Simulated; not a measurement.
Crystal: MoRu.

```
Ru Mo
1.0
     2.77741    0.00000    0.00000
    -1.38871    2.40531    0.00000
     0.00000    0.00000    4.46371
Ru Mo
1 1
Direct
  0.33333 0.66667 0.50000
  0.66667 0.33333 0.00000
```

The cell comes from a database or a generator and needn't be the stable form of this composition.

| Quantity | Value |
| --- | --- |
| Program | unnamed code |
| Task | relaxation of cell and atoms |
| Functional | PBE0 |
| Potentials or basis | built-in PAW |
| Cutoff | 420 eV (not typed: the program's choice for these potentials) |
| k mesh | 6 × 6 × 3 |
| Occupations | fermi-dirac, width 0.05 eV |
| Spin | no spin polarisation |

At the start: volume 14.91 Å³/atom.

**Question.** How do energy, volume and symmetry change on relaxing?

**Answer.** It ends after 7 steps and the volume is 14.17 Å³/atom (-5.0 %); space group P-6m2 (No. 187, to 0.05 Å).

The path:
```
step  energy change (eV)  largest force (eV/Å)  volume (Å³)
   1              0.0000                0.0000        29.82
   2             -0.0775                0.0000        28.51
   3             -0.0789                0.0000        28.32
   4             -0.0790                0.0000        28.34
   5             -0.0784                0.0000        28.34
   6             -0.0784                0.0000        28.34
   7             -0.0784                0.0000        28.34
```

Final structure:
```cif
data_structure
_symmetry_space_group_name_H-M 'P 1'
_symmetry_Int_Tables_number 1
_cell_length_a 2.7146
_cell_length_b 2.7146
_cell_length_c 4.4406
_cell_angle_alpha 90.000
_cell_angle_beta 90.000
_cell_angle_gamma 120.000
_cell_volume 28.34
loop_
_atom_site_label
_atom_site_type_symbol
_atom_site_fract_x
_atom_site_fract_y
_atom_site_fract_z
_atom_site_occupancy
Ru1 Ru 0.33333 0.66667 0.50000 1
Mo1 Mo 0.66667 0.33333 0.00000 1
```

Caveat: the k mesh is coarse (spacing up to 0.47 Å⁻¹), so the values aren't converged, least of all with exact exchange; the plane-wave basis is chosen anew once the cell has moved, so the energies of steps on either side of that aren't comparable; the PAW data sets come from PBE, with cores solved anew for the run's functional, which leaves a small shift of forces and pressure.

Cost: the PBE0 cell relaxation behind this (2 atoms in its input) took 1.8 min of wall time on one NVIDIA H100 GPU, with 2 threads of AMD EPYC 7R13 (Zen 3). The host was shared, so the time is rough. The program was a development build.
